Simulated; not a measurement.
# Bi: response to strain

Aim: deform Bi (zz strain of -1 %) and compute stress, forces and field gradients with LAPW, PAW and all-electron datasets made for the crystal.

Program: an electronic-structure code. Level of theory: DFT PBE, scalar-relativistic. These are calculated values, not measurements.

## (1) The structure to begin with

Symmetry: C2/m, No. 12, monoclinic system. The conventional cell has a = 6.673 Å, b = 6.111 Å, c = 3.300 Å, α = 90.00°, β = 110.41°, γ = 90.00°. Bi (site symmetry m) is surrounded by 6 Bi at 3.15 to 3.31 Å.

Structure file:

```cif
data_structure
_symmetry_space_group_name_H-M 'C2/m'
_symmetry_Int_Tables_number 12
_cell_length_a 6.6726
_cell_length_b 6.1108
_cell_length_c 3.3001
_cell_angle_alpha 90.000
_cell_angle_beta 110.412
_cell_angle_gamma 90.000
_cell_volume 126.11
loop_
_atom_site_label
_atom_site_type_symbol
_atom_site_symmetry_multiplicity
_atom_site_Wyckoff_symbol
_atom_site_fract_x
_atom_site_fract_y
_atom_site_fract_z
_atom_site_occupancy
Bi1 Bi 4 i 0.75180 0.50000 0.14900 1
```

The file gives the conventional cell by its symmetry; the runs use the cell typed in the input.

Atoms are numbered in the order of the input: Bi1, Bi2.

## (2) The deformed structure

Space group C2/m before, C2/m after.

## (3) Full-potential LAPW

Contents of input.yaml:

```yaml
crystal:
  lattice:
    - [3.33628, -3.0554, 0.0]
    - [3.33628, 3.0554, 0.0]
    - [-1.15098, 0.0, 3.0619809]
  atoms:
    - { symbol: Bi, position: [0.2518, 0.2518, 0.149] }
    - { symbol: Bi, position: [0.7482, 0.7482, 0.851] }
kpoints:
  mp_grid: { grid: [8, 8, 11] }
  band_path:
    path:
      - [0.0, 0.0, 0.0]
      - [-0.4893037802, 0.4893037802, 0.0]
      - [-0.5106962198, -0.4893037802, 0.0]
      - [-0.5, -0.5, 0.0]
      - [0.0, 0.0, 0.0]
      - [-0.5, -0.5, 0.5]
      - [-0.6824500708, -0.3175499292, 0.5]
      - [-0.3175499292, 0.3175499292, 0.5]
      - [0.0, 0.0, 0.5]
    npoints: 5
scf:
  occupations: { method: fermi_dirac, width: 0.05 }
hamiltonian:
  xc: pbe
  pseudopotentials: { kind: all_electron, lapw: { basis_error: 0.00025 } }
output:
  forces: true
  stress: true
  eigenvalues: true
```

Launch:

```
$ dft run input.yaml --threads 1 --pin off --max-ram 3072MiB --backend cpu --events-out ev --progress --plain --runs-dir out
```

Standard output, shortened:

```text
LAPW: plane waves up to 7.790 Å⁻¹, error target 2.5e-4 eV per atom; small_component_spin mean_spin; Bi in spheres of 1.576 Å, 37 of its electrons in bands, Dirac shells []
[...]
Pseudopotentials: kind: all_electron
Pseudopotential: Bi, LAPW, valence charge 37, Koelling and Harmon's equation, gaussian nucleus
Functional definition: PBE
[...]
Crystal: 2 atoms, lattice volume = 62.426 Å³
Basis set: ecut = 231.20466130438555 eV, 489 PW (Γ), exchange–correlation at level 2
Bands: 45, of which v1, the nominal top of the filled ones, is band 37 counted from 1 (36 counted from 0)
Symmetry: 4 space group operations
Space group: C2/m (ITA 12), of the structure as read, at distance tolerance 4.0e-5 Å
k-points: 201 of 704
[...]
SCF iter   1: F=—  HF=-1171411.784953 eV  |F-HF|=—  |Δ(HF+E_count)|=         —  Δρ=6.93e-3  dr2=2.29e-2  ethr=3.08e-5  ⟨swp⟩=3.1  Hψ=57384  notcnv=0
[...]
SCF iter   7: F=-1171411.782994 eV  HF=-1171411.782994 eV  |F-HF|=1.00e-8  |Δ(HF+E_count)|=   6.15e-8  Δρ=2.70e-6  dr2=7.93e-9  ethr=6.00e-11  ⟨swp⟩=3.0  Hψ=27347  notcnv=0
[...]
NSCF: frozen V_eff on 41 k-points
SCF converged after 7 iterations
Free energy (F): -1171411.782994 eV
[...]
E sigma→0 (E₀):  -1171411.778809 eV
Entropy (-TS):   -0.008372 eV (-4.186 meV/atom)
Fermi energy:    15.685453 eV
[...]
--- Forces (eV/Å), atoms counted from 1 ---
  atom   1  Bi    -0.04651725     0.00000000    -0.04897299
  atom   2  Bi     0.04651725     0.00000000     0.04897299
[...]
--- Stress (GPa, compression-positive) ---
        5.135669       0.000000      -0.397101
        0.000000       3.755550      -0.000000
       -0.397101      -0.000000       5.544388
  P = ⅓ Tr σ = 4.8119 GPa (48.119 kbar)
--- Band table (eV; the first three rows and the last of 201) ---
[...]
```

Wall time 100 s (1 thread of Intel Xeon Platinum 8375C at 2.90GHz (Ice Lake), shared host); peak memory 0.94 GiB.

This run gives: pressure 4.81 GPa; no gap; largest force 0.068 eV/Å.

## (4) PAW with frozen cores

Contents of input.yaml:

```yaml
crystal:
  lattice:
    - [3.33628, -3.0554, 0.0]
    - [3.33628, 3.0554, 0.0]
    - [-1.15098, 0.0, 3.0619809]
  atoms:
    - { symbol: Bi, position: [0.2518, 0.2518, 0.149] }
    - { symbol: Bi, position: [0.7482, 0.7482, 0.851] }
kpoints:
  mp_grid: { grid: [8, 8, 11] }
scf:
  occupations: { method: fermi_dirac, width: 0.05 }
hamiltonian:
  xc: pbe
  pseudopotentials: { kind: paw }
output:
  forces: true
  stress: true
  eigenvalues: true
  efg: { contact_densities: true }
```

Launch:

```
$ dft run input.yaml --threads 1 --pin off --max-ram 3072MiB --backend cpu --events-out ev --progress --plain --runs-dir out
```

Standard output, shortened:

```text
Bi: output.efg is read without spin–orbit coupling, which moves field gradients at and beside such atoms by some per cent and up to a factor of two; PAW files take it under magnetization.noncollinear and magnetization.spin_orbit
[...]
Pseudopotentials: kind: paw
Pseudopotential: Bi, paw, valence charge 15, recommended cutoff 420 eV (normal)
[... 1 set-up line as earlier in the session ...]
[...]
Crystal: 2 atoms, lattice volume = 62.426 Å³
Basis set: ecut = 420 eV, 1237 PW (Γ), exchange–correlation on 64×64×48 points (8 copies of the dense FFT grid, shifted against one another)
Bands: 19, of which v1, the nominal top of the filled ones, is band 15 counted from 1 (14 counted from 0)
[... 2 set-up lines as earlier in the session ...]
k-points: 201 of 704
[...]
  atom   1  Bi    -0.04672026     0.00000000    -0.04926068
  atom   2  Bi     0.04672026     0.00000000     0.04926068
[...]
--- Stress (GPa, compression-positive) ---
        5.114647       0.000000      -0.398757
        0.000000       3.737703      -0.000000
       -0.398757      -0.000000       5.523598
  P = ⅓ Tr σ = 4.7920 GPa (47.920 kbar)
--- PAW observables at the nuclei: V_zz in 10²¹ V/m², potentials from the cell's mean, atoms counted from 1 ---
  atom   1  Bi V_zz =   -11.805087   η = 0.1020   by run symmetry: allowed
            electrostatic potential = -17833.020679 V   contact ρ = 17906395.444051 e/Å³
  atom   2  Bi V_zz =   -11.805087   η = 0.1020   by run symmetry: allowed
            electrostatic potential = -17833.020679 V   contact ρ = 17906395.444051 e/Å³
--- Band table (eV; the first three rows and the last of 201) ---
  k-point 0: bands = ["-11.4627", "-11.4139", "-11.3698", "-11.3418", "-11.2253", "-11.1887", "-11.1730", "-11.1675", "-11.1269", "-11.0179", "-2.0267", "2.5891", "8.3048", "8.4958", "14.2509", "15.1028", "15.5649", "15.9353", "16.3564"]
[...]
```

It took 14 s on 1 thread of Intel Xeon Platinum 8375C at 2.90GHz (Ice Lake), shared host; peak memory 0.54 GiB.

Read from it: pressure 4.79 GPa; no gap; largest force 0.068 eV/Å; Vzz Bi1 -11.81 (η = 0.10) (10²¹ V/m²).

## (5) All-electron PAW on datasets made for the crystal

input.yaml, as its differences from that of step 4:

```diff
@@ -14,3 +14,3 @@
   xc: pbe
-  pseudopotentials: { kind: paw }
+  pseudopotentials: { kind: all_electron, datasets: crystal }
 output:
```

Launch:

```
$ dft run input.yaml --threads 1 --pin off --max-ram 3072MiB --backend cpu --events-out ev --progress --plain --runs-dir out
```

Standard output, shortened:

```text
[...]
Bi: output.efg is read without spin–orbit coupling, which moves field gradients at and beside such atoms by some per cent and up to a factor of two; PAW files take it under magnetization.noncollinear and magnetization.spin_orbit
[...]
[... 1 set-up line as earlier in the session ...]
Pseudopotential: Bi, paw, valence charge 15, recommended cutoff 260 eV (normal), Koelling and Harmon's equation, gaussian nucleus
[... 1 set-up line as earlier in the session ...]
[...]
Crystal: 2 atoms, lattice volume = 62.426 Å³
Basis set: ecut = 260 eV, 589 PW (Γ), exchange–correlation on 48×48×36 points (8 copies of the dense FFT grid, shifted against one another)
Bands: 19, of which v1, the nominal top of the filled ones, is band 15 counted from 1 (14 counted from 0)
[... 2 set-up lines as earlier in the session ...]
k-points: 201 of 704
[...]
  atom   1  Bi    -0.04657655     0.00000000    -0.04899830
  atom   2  Bi     0.04657655     0.00000000     0.04899830
[...]
--- Stress (GPa, compression-positive) ---
        5.135729       0.000000      -0.396974
        0.000000       3.755516      -0.000000
       -0.396974      -0.000000       5.544646
  P = ⅓ Tr σ = 4.8120 GPa (48.120 kbar)
--- PAW observables at the nuclei: V_zz in 10²¹ V/m², potentials from the cell's mean, atoms counted from 1 ---
  atom   1  Bi V_zz =   -11.845731   η = 0.1027   by run symmetry: allowed
            electrostatic potential = -17832.937812 V   contact ρ = 17893897.820930 e/Å³
  atom   2  Bi V_zz =   -11.845731   η = 0.1027   by run symmetry: allowed
            electrostatic potential = -17832.937812 V   contact ρ = 17893897.820930 e/Å³
--- Band table (eV; the first three rows and the last of 201) ---
  k-point 0: bands = ["-7.3596", "-7.3091", "-7.2652", "-7.2383", "-7.1200", "-7.0857", "-7.0678", "-7.0645", "-7.0236", "-6.9150", "2.0798", "6.6958", "12.4116", "12.6014", "18.3587", "19.2083", "19.6711"]
[...]
```

It took 23 s on 1 thread of Intel Xeon Platinum 8375C at 2.90GHz (Ice Lake), shared host; peak memory 0.66 GiB.

Result: pressure 4.81 GPa; no gap; largest force 0.068 eV/Å; Vzz Bi1 -11.85 (η = 0.10) (10²¹ V/m²).

## (6) Side by side

Stress (GPa, compression positive):

| method | xx | yy | zz | yz | xz | xy |
| --- | --- | --- | --- | --- | --- | --- |
| LAPW | 5.14 | 3.76 | 5.54 | 0.00 | -0.40 | 0.00 |
| PAW | 5.11 | 3.74 | 5.52 | 0.00 | -0.40 | 0.00 |
| crystal datasets | 5.14 | 3.76 | 5.54 | 0.00 | -0.40 | 0.00 |

Forces (eV/Å):

| atom | LAPW x | LAPW y | LAPW z | PAW x | PAW y | PAW z | crystal datasets x | crystal datasets y | crystal datasets z |
| --- | --- | --- | --- | --- | --- | --- | --- | --- | --- |
| Bi1 | -0.047 | 0.000 | -0.049 | -0.047 | 0.000 | -0.049 | -0.047 | 0.000 | -0.049 |
| Bi2 | 0.047 | 0.000 | 0.049 | 0.047 | 0.000 | 0.049 | 0.047 | 0.000 | 0.049 |

| method | pressure (GPa) | largest force (eV/Å) | Vzz Bi1 (10²¹ V/m²) | SCF cycles, all passes |
| --- | --- | --- | --- | --- |
| LAPW | 4.81 | 0.068 | – | 7 |
| PAW | 4.79 | 0.068 | -11.81 | 7 |
| crystal datasets | 4.81 | 0.068 | -11.85 | 8 |

## (7) Summary of results

| quantity | value |
| --- | --- |
| pressure | LAPW 4.81, PAW 4.79, crystal datasets 4.81 GPa |
| largest shear or deviatoric stress (LAPW) | 1.06 GPa |

In words: The largest part of the stress beyond the pressure is 1.06 GPa in size, in the yy component; the atoms are carried along and not relaxed. No run of the undeformed cell stands beside it, so the pressure holds what the given cell had before the change. PAW: stress within 0.02 GPa of LAPW, forces within 1 meV/Å. Crystal datasets: stress within 0.01 GPa of LAPW, forces within 1 meV/Å. Spin-orbit coupling is left out, though the cell holds Bi; in elements this heavy it can shift bands and gaps by tenths of an eV.
